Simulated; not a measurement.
# LaSi3Pt: elastic constants, part 4 of 4

This session takes LaSi3Pt and sets out to find the equilibrium cell, tighten the relaxation for response calculations and get the elastic tensor.

DFT PBEsol, scalar-relativistic, plane waves, PAW.

## (5) Strained cells: the elastic tensor

input.yaml reads:

```yaml
crystal:
  lattice:
    - [-2.1636276477, 2.1636276477, 4.7988764563]
    - [2.1636276477, -2.1636276477, 4.7988764563]
    - [2.1636276477, 2.1636276477, -4.7988764563]
  atoms:
    - { symbol: La, position: [0.6020996184, 0.6020996184, 0.0] }
    - { symbol: Si, position: [0.8636202167, 0.3636202167, 0.5] }
    - { symbol: Si, position: [0.3636202167, 0.8636202167, 0.5] }
    - { symbol: Si, position: [-0.0001915069, -0.0001915069, 0.0] }
    - { symbol: Pt, position: [0.2509494452, 0.2509494452, 0.0] }
basis:
  ecutwfc: 420
kpoints:
  mp_grid: { grid: [12, 12, 12] }
hamiltonian:
  xc: pbesol
scf:
  occupations: { method: fermi_dirac, width: 0.15 }
output:
  forces: true
  stress: true
  eigenvalues: true
elastic:
  mode: relaxed_ion
  amplitude: 0.005
  stencil: two_point
```

Command:

```bash
$ dft run input.yaml --threads 2 --pin off --max-ram 5120MiB --backend cpu --events-out ev --progress --plain --runs-dir out
```

The program printed:

```text
Warning: RAYON_NUM_THREADS=2 ignored (pool sized by the plan → 2); use --threads N
band count auto-derived: 29 (N_el = 41.0; filled up to band 21; 26 by the electrons, moments and atoms)
Engine: dft, aarch64-unknown-linux-gnu
Pseudopotentials: kind: paw
Pseudopotential: La, paw, valence charge 11, recommended cutoff 420 eV (normal), La.paw
Pseudopotential: Si, paw, valence charge 4, recommended cutoff 420 eV (normal), Si.paw
Pseudopotential: Pt, paw, valence charge 18, recommended cutoff 420 eV (normal), Pt.paw
Functional definition: PBEsol
  exchange = pbesol_x
  correlation = pbesol_c
Crystal: 5 atoms, lattice volume = 89.860 Å³
Basis set: ecut = 420 eV, 1745 PW (Γ), exchange–correlation on 80×80×80 points (8 copies of the dense FFT grid, shifted against one another)
Bands: 29, of which v1, the nominal top of the filled ones, is band 21 counted from 1 (20 counted from 0)
Symmetry: 8 space group operations
Space group: I4mm (ITA 107), of the structure as read, at distance tolerance 4.5e-5 Å
k-points: 163 of 1728 (time reversal used)
Non-local potential: La, projectors of the file, l = 0: 3, l = 1: 2, l = 2: 2, l = 3: 3
Non-local potential: Si, projectors of the file, l = 0: 2, l = 1: 2, l = 2: 2
Non-local potential: Pt, projectors of the file, l = 0: 3, l = 1: 2, l = 2: 2, l = 3: 1
PAW form: soft (Blöchl's): semilocal exchange-correlation on the pseudo side does not see the compensation charge
PAW frozen core: La, regenerated for the run's functional, and the local potential with it (the file was generated under x = pbe(κ = 0.804, μ = 0.2195149727645171), c = pbe(β = 0.06672455060314922))
PAW frozen core: Si, regenerated for the run's functional, and the local potential with it (the file was generated under x = pbe(κ = 0.804, μ = 0.2195149727645171), c = pbe(β = 0.06672455060314922))
PAW frozen core: Pt, regenerated for the run's functional, and the local potential with it (the file was generated under x = pbe(κ = 0.804, μ = 0.2195149727645171), c = pbe(β = 0.06672455060314922))
PAW one-centre angular grid: La, 590 points (default); XC on 64 Gauss nodes
PAW one-centre angular grid: Si, 110 points (default); XC on 64 Gauss nodes
PAW one-centre angular grid: Pt, 590 points (default); XC on 64 Gauss nodes
Initial density: superposition of atomic densities (neutral atoms: chi_scale 0, normalization atom), corrected by the library's trained network
Initial wavefunctions: pseudopotential atomic-orbital guess
Functional: x = pbesol(κ = 0.804, μ = 0.12345679012345678), c = pbesol(β = 0.046)
SCF iter   1: F=—  HF=-20414.230708 eV  |F-HF|=—  |Δ(HF+E_count)|=         —  Δρ=3.70e-3  dr2=9.95e-3  ethr=1.77e-3  ⟨swp⟩=5.3  Hψ=19557  notcnv=0
preconditioner: auto → Kerker (q_TF=auto, 2.394 Å⁻¹)  [metal: Δε(μ)=0.041 eV  Ē_g=9.077 eV  σ=0.150 eV  W_gap=0.07  n_scr=14 (ndim 8)  ℏωp=21.8 eV  f_vac=0.000  D(μ)=1.48/eV (n_scr^D=10)]
SCF iter   2: F=—  HF=-20414.230271 eV  |F-HF|=—  |Δ(HF+E_count)|=   4.37e-4  Δρ=2.19e-3  dr2=3.60e-3  ethr=2.43e-5  ⟨swp⟩=2.0  Hψ=7053  notcnv=0
SCF iter   3: F=—  HF=-20414.229670 eV  |F-HF|=—  |Δ(HF+E_count)|=   6.00e-4  Δρ=4.28e-4  dr2=2.66e-4  ethr=8.78e-6  ⟨swp⟩=2.2  Hψ=7065  notcnv=0
SCF iter   4: F=—  HF=-20414.229626 eV  |F-HF|=—  |Δ(HF+E_count)|=   4.45e-5  Δρ=1.66e-4  dr2=2.58e-5  ethr=6.50e-7  ⟨swp⟩=2.1  Hψ=6518  notcnv=0
SCF iter   5: F=—  HF=-20414.229618 eV  |F-HF|=—  |Δ(HF+E_count)|=   7.73e-6  Δρ=4.92e-5  dr2=2.81e-6  ethr=6.29e-8  ⟨swp⟩=2.5  Hψ=7478  notcnv=0
SCF iter   6: F=—  HF=-20414.229624 eV  |F-HF|=—  |Δ(HF+E_count)|=   5.96e-6  Δρ=1.58e-5  dr2=2.59e-7  ethr=6.86e-9  ⟨swp⟩=2.4  Hψ=7464  notcnv=0
SCF iter   7: F=—  HF=-20414.229624 eV  |F-HF|=—  |Δ(HF+E_count)|=   4.55e-8  Δρ=2.58e-6  dr2=8.71e-9  ethr=6.33e-10  ⟨swp⟩=2.5  Hψ=7431  notcnv=0
SCF iter   8: F=—  HF=-20414.229624 eV  |F-HF|=—  |Δ(HF+E_count)|=   1.25e-9  Δρ=6.39e-7  dr2=4.27e-10  ethr=2.12e-11  ⟨swp⟩=2.5  Hψ=7741  notcnv=0
SCF iter   9: F=—  HF=-20414.229624 eV  |F-HF|=—  |Δ(HF+E_count)|=  4.73e-11  Δρ=1.59e-7  dr2=3.13e-11  ethr=1.04e-12  ⟨swp⟩=2.4  Hψ=7777  notcnv=0
SCF iter  10: F=—  HF=-20414.229624 eV  |F-HF|=—  |Δ(HF+E_count)|=    0.00e0  Δρ=3.38e-8  dr2=1.55e-12  ethr=7.63e-14 (applied; sched 1.00e-12)  ⟨swp⟩=2.5  Hψ=7458  notcnv=0
SCF iter  11: F=-20414.229624 eV  HF=-20414.229624 eV  |F-HF|=0.00e0  |Δ(HF+E_count)|=  3.64e-12  Δρ=8.57e-9  dr2=5.80e-14  ethr=1.00e-12  ⟨swp⟩=3.2  Hψ=18959  notcnv=0
SCF 1 converged in 11 iterations: F = -20414.229624 eV  dr2 = 5.80e-14
relax step   1: F+E_penalty+E_count = -20414.22962404 eV  Δ(F+E_penalty+E_count) = +0.000e0 eV  max|allowed force component| = 7.049e-4 eV/Å  Δτ_max = 0.0000 Å  (11 SCF iters, accepted)
[... from here on, the SCF cycles and remarks between the steps are left out ...]
relax step   2: F+E_penalty+E_count = -20414.22962408 eV  Δ(F+E_penalty+E_count) = -4.165e-8 eV  max|allowed force component| = 1.768e-4 eV/Å  Δτ_max = 0.0000 Å  (9 SCF iters, accepted)
relax step   3: F+E_penalty+E_count = -20414.22962409 eV  Δ(F+E_penalty+E_count) = -2.197e-9 eV  max|allowed force component| = 1.353e-4 eV/Å  Δτ_max = 0.0000 Å  (6 SCF iters, accepted)
relax step   4: F+E_penalty+E_count = -20414.22962409 eV  Δ(F+E_penalty+E_count) = -1.295e-9 eV  max|allowed force component| = 6.324e-6 eV/Å  Δτ_max = 0.0000 Å  (6 SCF iters, accepted)
relax step   1: F+E_penalty+E_count = -20414.22804064 eV  Δ(F+E_penalty+E_count) = +0.000e0 eV  max|allowed force component| = 4.927e-2 eV/Å  Δτ_max = 0.0000 Å  (12 SCF iters, accepted)
relax step   2: F+E_penalty+E_count = -20414.22823493 eV  Δ(F+E_penalty+E_count) = -1.943e-4 eV  max|allowed force component| = 7.439e-3 eV/Å  Δτ_max = 0.0044 Å  (9 SCF iters, accepted)
relax step   3: F+E_penalty+E_count = -20414.22823751 eV  Δ(F+E_penalty+E_count) = -2.586e-6 eV  max|allowed force component| = 1.779e-4 eV/Å  Δτ_max = 0.0004 Å  (8 SCF iters, accepted)
relax step   4: F+E_penalty+E_count = -20414.22823751 eV  Δ(F+E_penalty+E_count) = -2.095e-9 eV  max|allowed force component| = 4.468e-6 eV/Å  Δτ_max = 0.0000 Å  (6 SCF iters, accepted)
relax step   1: F+E_penalty+E_count = -20414.22806144 eV  Δ(F+E_penalty+E_count) = +0.000e0 eV  max|allowed force component| = 4.632e-2 eV/Å  Δτ_max = 0.0000 Å  (12 SCF iters, accepted)
relax step   2: F+E_penalty+E_count = -20414.22823989 eV  Δ(F+E_penalty+E_count) = -1.784e-4 eV  max|allowed force component| = 2.232e-3 eV/Å  Δτ_max = 0.0045 Å  (10 SCF iters, accepted)
relax step   3: F+E_penalty+E_count = -20414.22824024 eV  Δ(F+E_penalty+E_count) = -3.468e-7 eV  max|allowed force component| = 4.528e-5 eV/Å  Δτ_max = 0.0002 Å  (7 SCF iters, accepted)
relax step   1: F+E_penalty+E_count = -20414.22787772 eV  Δ(F+E_penalty+E_count) = +0.000e0 eV  max|allowed force component| = 6.087e-2 eV/Å  Δτ_max = 0.0000 Å  (11 SCF iters, accepted)
relax step   2: F+E_penalty+E_count = -20414.22812391 eV  Δ(F+E_penalty+E_count) = -2.462e-4 eV  max|allowed force component| = 7.723e-3 eV/Å  Δτ_max = 0.0054 Å  (10 SCF iters, accepted)
relax step   3: F+E_penalty+E_count = -20414.22812610 eV  Δ(F+E_penalty+E_count) = -2.196e-6 eV  max|allowed force component| = 4.022e-4 eV/Å  Δτ_max = 0.0004 Å  (8 SCF iters, accepted)
relax step   4: F+E_penalty+E_count = -20414.22812611 eV  Δ(F+E_penalty+E_count) = -7.010e-9 eV  max|allowed force component| = 2.715e-6 eV/Å  Δτ_max = 0.0000 Å  (6 SCF iters, accepted)
relax step   1: F+E_penalty+E_count = -20414.22791298 eV  Δ(F+E_penalty+E_count) = +0.000e0 eV  max|allowed force component| = 5.595e-2 eV/Å  Δτ_max = 0.0000 Å  (11 SCF iters, accepted)
relax step   2: F+E_penalty+E_count = -20414.22814075 eV  Δ(F+E_penalty+E_count) = -2.278e-4 eV  max|allowed force component| = 3.435e-3 eV/Å  Δτ_max = 0.0050 Å  (10 SCF iters, accepted)
relax step   3: F+E_penalty+E_count = -20414.22814183 eV  Δ(F+E_penalty+E_count) = -1.077e-6 eV  max|allowed force component| = 1.918e-5 eV/Å  Δτ_max = 0.0004 Å  (8 SCF iters, accepted)
relax step   1: F+E_penalty+E_count = -20414.22900652 eV  Δ(F+E_penalty+E_count) = +0.000e0 eV  max|allowed force component| = 4.348e-2 eV/Å  Δτ_max = 0.0000 Å  (10 SCF iters, accepted)
relax step   2: F+E_penalty+E_count = -20414.22909972 eV  Δ(F+E_penalty+E_count) = -9.320e-5 eV  max|allowed force component| = 8.877e-3 eV/Å  Δτ_max = 0.0027 Å  (9 SCF iters, accepted)
relax step   3: F+E_penalty+E_count = -20414.22910510 eV  Δ(F+E_penalty+E_count) = -5.375e-6 eV  max|allowed force component| = 2.485e-3 eV/Å  Δτ_max = 0.0005 Å  (8 SCF iters, accepted)
relax step   4: F+E_penalty+E_count = -20414.22910586 eV  Δ(F+E_penalty+E_count) = -7.624e-7 eV  max|allowed force component| = 7.613e-4 eV/Å  Δτ_max = 0.0004 Å  (8 SCF iters, accepted)
relax step   5: F+E_penalty+E_count = -20414.22910594 eV  Δ(F+E_penalty+E_count) = -7.871e-8 eV  max|allowed force component| = 6.258e-5 eV/Å  Δτ_max = 0.0002 Å  (7 SCF iters, accepted)
relax step   6: F+E_penalty+E_count = -20414.22910594 eV  Δ(F+E_penalty+E_count) = -2.401e-10 eV  max|allowed force component| = 3.562e-6 eV/Å  Δτ_max = 0.0000 Å  (6 SCF iters, accepted)
relax step   1: F+E_penalty+E_count = -20414.22900652 eV  Δ(F+E_penalty+E_count) = +0.000e0 eV  max|allowed force component| = 4.348e-2 eV/Å  Δτ_max = 0.0000 Å  (11 SCF iters, accepted)
relax step   2: F+E_penalty+E_count = -20414.22910457 eV  Δ(F+E_penalty+E_count) = -9.805e-5 eV  max|allowed force component| = 3.154e-3 eV/Å  Δτ_max = 0.0032 Å  (9 SCF iters, accepted)
relax step   3: F+E_penalty+E_count = -20414.22910591 eV  Δ(F+E_penalty+E_count) = -1.346e-6 eV  max|allowed force component| = 3.843e-4 eV/Å  Δτ_max = 0.0004 Å  (8 SCF iters, accepted)
relax step   4: F+E_penalty+E_count = -20414.22910594 eV  Δ(F+E_penalty+E_count) = -2.489e-8 eV  max|allowed force component| = 8.247e-5 eV/Å  Δτ_max = 0.0001 Å  (7 SCF iters, accepted)
relax step   5: F+E_penalty+E_count = -20414.22910594 eV  Δ(F+E_penalty+E_count) = -6.221e-10 eV  max|allowed force component| = 2.057e-5 eV/Å  Δτ_max = 0.0000 Å  (6 SCF iters, accepted)
relax step   1: F+E_penalty+E_count = -20414.22917608 eV  Δ(F+E_penalty+E_count) = +0.000e0 eV  max|allowed force component| = 3.044e-4 eV/Å  Δτ_max = 0.0000 Å  (10 SCF iters, accepted)
relax step   2: F+E_penalty+E_count = -20414.22917608 eV  Δ(F+E_penalty+E_count) = -5.854e-9 eV  max|allowed force component| = 2.439e-5 eV/Å  Δτ_max = 0.0000 Å  (6 SCF iters, accepted)
relax step   1: F+E_penalty+E_count = -20414.22917608 eV  Δ(F+E_penalty+E_count) = +0.000e0 eV  max|allowed force component| = 3.044e-4 eV/Å  Δτ_max = 0.0000 Å  (10 SCF iters, accepted)
relax step   2: F+E_penalty+E_count = -20414.22917608 eV  Δ(F+E_penalty+E_count) = -4.657e-9 eV  max|allowed force component| = 1.214e-4 eV/Å  Δτ_max = 0.0000 Å  (6 SCF iters, accepted)
relax step   3: F+E_penalty+E_count = -20414.22917608 eV  Δ(F+E_penalty+E_count) = -1.019e-9 eV  max|allowed force component| = 5.430e-5 eV/Å  Δτ_max = 0.0000 Å  (6 SCF iters, accepted)
relax step   4: F+E_penalty+E_count = -20414.22917608 eV  Δ(F+E_penalty+E_count) = -1.965e-10 eV  max|allowed force component| = 1.866e-7 eV/Å  Δτ_max = 0.0000 Å  (6 SCF iters, accepted)
iter 1 solved again at ethr=1.00e-12 eV; its pass at ethr=3.10e-3 eV (dr2=7.78e-12 eV) is discarded
SCF iter   1: F=—  HF=-20414.229175 eV  |F-HF|=—  |Δ(HF+E_count)|=         —  Δρ=1.51e-7  dr2=1.10e-11  ethr=1.00e-12  ⟨swp⟩=2.1  Hψ=40728  notcnv=0
SCF iter   2: F=—  HF=-20414.229176 eV  |F-HF|=—  |Δ(HF+E_count)|=   1.52e-6  Δρ=6.58e-8  dr2=2.29e-12  ethr=2.69e-14 (applied; sched 1.00e-12)  ⟨swp⟩=3.0  Hψ=17521  notcnv=0
SCF iter   3: F=—  HF=-20414.229176 eV  |F-HF|=—  |Δ(HF+E_count)|=  3.64e-12  Δρ=4.42e-8  dr2=9.00e-13  ethr=5.58e-15 (applied; sched 1.00e-12)  ⟨swp⟩=1.0  Hψ=8126  notcnv=0
SCF iter   4: F=—  HF=-20414.229176 eV  |F-HF|=—  |Δ(HF+E_count)|=  3.64e-12  Δρ=3.16e-8  dr2=4.65e-13  ethr=2.20e-15 (applied; sched 1.00e-12)  ⟨swp⟩=1.2  Hψ=8180  notcnv=0
SCF iter   5: F=—  HF=-20414.229176 eV  |F-HF|=—  |Δ(HF+E_count)|=  3.64e-12  Δρ=1.90e-8  dr2=1.67e-13  ethr=1.13e-15 (applied; sched 1.00e-12)  ⟨swp⟩=1.4  Hψ=8236  notcnv=0
SCF iter   6: F=-20414.229176 eV  HF=-20414.229176 eV  |F-HF|=3.64e-12  |Δ(HF+E_count)|=    0.00e0  Δρ=1.20e-8  dr2=7.10e-14  ethr=1.00e-12  ⟨swp⟩=3.0  Hψ=19929  notcnv=0
SCF 44 converged in 6 iterations: F = -20414.229176 eV  dr2 = 7.10e-14
SCF converged after 9 iterations
Free energy (F): -20414.229624 eV
Harris-Foulkes:  -20414.229624 eV  (|F-HF|=7.28e-12)
Internal energy: -20414.118382 eV  (E = F + TS)
E sigma→0 (E₀):  -20414.174003 eV
Entropy (-TS):   -0.111242 eV (-22.248 meV/atom)
Fermi energy:    13.728325 eV
--- Per-component energies (eV) ---
  E_band       = -246.015027
  E_kinetic    = 958.177515
  E_local      = -2973.850102  (includes V_loc(G=0)·N_el)
  E_nonlocal   = 374.555997
  E_hartree    = 1178.259137
  E_xc         = -568.366849
  E_vxc        = -597.582032  (∫ρ·V_xc dr)
  E_paw        = -16141.723657  (= ΣΔE_a)
  E_vpaw       = -363.834894  (= ΣTr[D̂ρ^β])
  E_aug_tail   = 0.000218  (compensation charges beyond the density's cutoff)
  E_ewald      = -3241.721814
  E_core_change = 0.551173  (= ΣΔE_core)
  E_smearing   = -0.111242  (= −TS)
  E_closure    = 0.000000  (closes the sum)
  Σ components = -20414.229624   (vs F -20414.229624, Δ=0.00e0)
--- Forces (eV/Å), atoms counted from 1 ---
  atom   1  La     0.00000000    -0.00000000     0.00000366
  atom   2  Si    -0.00000000    -0.00000000    -0.00000417
  atom   3  Si     0.00000000    -0.00000000    -0.00000417
  atom   4  Si    -0.00000000     0.00000000     0.00000634
  atom   5  Pt     0.00000000     0.00000000    -0.00000181
  max |Σ_I F_I| component: 1.42e-7 eV/Å
--- Stress (GPa, compression-positive) ---
       -0.002595       0.000000      -0.000000
        0.000000      -0.002595       0.000000
       -0.000000      -0.000000      -0.000969
  P = ⅓ Tr σ = -0.0021 GPa (-0.021 kbar)
--- Band table (eV; the first three rows and the last of 163) ---
  k-point 0: bands = ["-85.8036", "-40.0037", "-39.9922", "-39.9922", "-18.8007", "-2.7964", "-2.5263", "-2.5263", "1.5310", "6.4167", "6.7640", "7.7283", "7.7283", "9.2433", "9.2968", "9.8960", "10.0664", "11.0208", "11.0208", "13.4831", "13.4831", "14.2951", "14.5110", "15.6308", "15.7391", "15.7391", "16.0696", "16.1542", "16.4149"]
[... 3 lines left out ...]
--- Elastic constants: 4 strain directions × 2 members + reference (group order 8) ---
  dense FFT box of the reference and of every strained cell: 40×40×40
  strains applied: 11, 33, 23, 12; error gains: componentwise 1.00 (the most a stress slope's error grows in a printed constant), spectral 1.41 (1 for all six strains in a standard setting)
  reference relaxed by the batch: 4 steps; max|allowed force component| 7.05e-4 eV/Å at the deck's positions, 6.32e-6 at the last accepted step, 6.37e-6 by the solve of record
  largest displacement 6.4e-5 Å; the constants are those of the deck's cell at these positions:
  atoms:
    - { symbol: La, position: [0.6021031079073593, 0.6021031079073593, 6.7657539067192444e-34] }
    - { symbol: Si, position: [0.8636235940878831, 0.36362359408788325, 0.49999999999999994] }
    - { symbol: Si, position: [0.36362359408788325, 0.8636235940878831, 0.49999999999999994] }
    - { symbol: Si, position: [-0.00019814087816130162, -0.00019814087816130162, -1.63222335229322e-33] }
    - { symbol: Pt, position: [0.2509458348950353, 0.2509458348950353, 1.08930793704235e-33] }
  C = ∂σ_k/∂η_j (tension-positive GPa; Voigt order 11 22 33 23 13 12):
       197.373     86.125     92.671      0.000      0.000     -0.000
        86.125    197.373     92.671     -0.000      0.000     -0.000
        92.695     92.695    212.483     -0.000      0.000      0.000
         0.000      0.000      0.000     73.757      0.000      0.000
         0.000      0.000     -0.000     -0.000     73.757      0.000
         0.000      0.000     -0.000      0.000      0.000     63.643
  reference stress σ⁰ (GPa):      0.003      0.003      0.001      0.000      0.000     -0.000
  C* (energy form; C + prestress term) asymmetry max|C*_kj − C*_jk| = 2.200e-2 GPa — a small one proves nothing (zero by symmetry where the batch's group is 432, −43m or m−3m); a large one is finite-difference/SCF noise where every solve meets its electron count
  moduli (Voigt/Reuss/Hill, GPa): K = 127.80/127.49/127.65   G = 64.61/63.60/64.11   E = 164.74   ν = 0.285
  mechanically stable: yes (min eigenvalue of sym C = 63.64 GPa)
  the stresses are not corrected for the forces that the relaxations left standing (`elastic.f_tol`)
  strain η (Voigt 11):  stress-route row diagonal C_11 = 197.37 GPa, energy-path curvature d²(F+E_count+ΔE)/dδ²/Ω₀ = 197.38 GPa
         δ    σ_11 (GPa)             F (eV)   n_scf  n_hpsi   n_pw
    -5.000e-3      -0.9942      -20414.2282375       6  107402   1768   relax 4 steps, max|allowed force component| 4.47e-6 eV/Å
     5.000e-3       0.9795      -20414.2282402       5  106028   1783   relax 3 steps, max|allowed force component| 4.53e-5 eV/Å
  strain η (Voigt 33):  stress-route row diagonal C_33 = 212.48 GPa, energy-path curvature d²(F+E_count+ΔE)/dδ²/Ω₀ = 212.47 GPa
         δ    σ_33 (GPa)             F (eV)   n_scf  n_hpsi   n_pw
    -5.000e-3      -1.0751      -20414.2281261       5   61371   1774   relax 4 steps, max|allowed force component| 2.72e-6 eV/Å
     5.000e-3       1.0497      -20414.2281418       6   62710   1784   relax 3 steps, max|allowed force component| 1.92e-5 eV/Å
  strain η (Voigt 23):  stress-route row diagonal C_44 = 73.76 GPa, energy-path curvature d²(F+E_count+ΔE)/dδ²/Ω₀ = 73.76 GPa
         δ    σ_23 (GPa)             F (eV)   n_scf  n_hpsi   n_pw
    -5.000e-3      -0.3688      -20414.2291059       6  181811   1779   relax 6 steps, max|allowed force component| 3.56e-6 eV/Å
     5.000e-3       0.3688      -20414.2291059       6  182075   1779   relax 5 steps, max|allowed force component| 2.06e-5 eV/Å
  strain η (Voigt 12):  stress-route row diagonal C_66 = 63.64 GPa, energy-path curvature d²(F+E_count+ΔE)/dδ²/Ω₀ = 63.64 GPa
         δ    σ_12 (GPa)             F (eV)   n_scf  n_hpsi   n_pw
    -5.000e-3      -0.3182      -20414.2291761       5  106660   1780   relax 2 steps, max|allowed force component| 2.44e-5 eV/Å
     5.000e-3       0.3182      -20414.2291761       6  106408   1780   relax 4 steps, max|allowed force component| 1.87e-7 eV/Å
```

It took 33 min on 2 threads of Arm Neoverse V1, shared host; peak memory 1.3 GiB.

What follows for a polycrystal (Hill averages; density 7.729 g/cm³):

| quantity | value |
| --- | --- |
| bulk modulus B | 127.6 GPa |
| shear modulus G | 64.1 GPa |
| B/G | 1.99 |
| universal anisotropy index | 0.08 |
| sound speeds v_l, v_t | 5251, 2880 m/s |
| Debye temperature Θ | 365 K |

Young's modulus by Cartesian direction:

| direction | E (GPa) |
| --- | --- |
| (1, 0, 0) | 144 |
| (0, 1, 0) | 144 |
| (0, 0, 1) | 152 |
| (1, 1, 0) | 156 |
| (1, 0, 1) | 175 |
| (0, 1, 1) | 175 |
| (1, 1, 1) | 178 |

## (6) What came out

What follows sums up all 4 parts. Changes of volume or cell count from the first structure of part 1.

```
                    quantity                                                                      value
 relaxed cell (conventional)  a = 4.327 Å, b = 4.327 Å, c = 9.598 Å, α = 90.00°, β = 90.00°, γ = 90.00°
        space group (0.01 Å)                                                             I4mm (No. 107)
                      volume                                                              17.97 Å³/atom
 C11, C12, C44 (relaxed-ion)                                                            197, 86, 74 GPa
 C33, C13, C66 (relaxed-ion)                                                            212, 93, 64 GPa
B, G, E (Hill) (relaxed-ion)                                                           128, 64, 165 GPa
 Poisson ratio (relaxed-ion)                                                                       0.28
           Debye temperature                                                                      365 K
```

Relaxation lowered the volume by 1.3 %. A measured lattice constant a of LaSi3Pt is 4.3467 Å (powder; “Magnetic properties of EuPtSi3 single crystals”, 2009, arxiv:0910.3517); the calculated 4.327 Å misses it by -0.4 %. A measured lattice constant c of LaSi3Pt is 9.6335 Å (powder; “Magnetic properties of EuPtSi3 single crystals”, 2009, arxiv:0910.3517); the calculated 9.598 Å misses it by -0.4 %. That is the cell relaxed with PBEsol, without thermal expansion or zero-point motion. The tensor is positive definite (least eigenvalue 64 GPa), so the crystal resists every homogeneous strain. B/G = 1.99 lies over 1.75, which by Pugh's rule of thumb suggests ductile behaviour; Young's modulus ranges from about 144 to 180 GPa with direction. A measured Debye temperature of LaSi3Pt is 344 K (powder; “Investigations of the superconducting states of noncentrosymmetric LaPdSi3 and LaPtSi3”, 2014, arxiv:1402.4961); the calculated 365 K misses it by +6.1 %. The runs treat La, Pt without spin-orbit coupling.
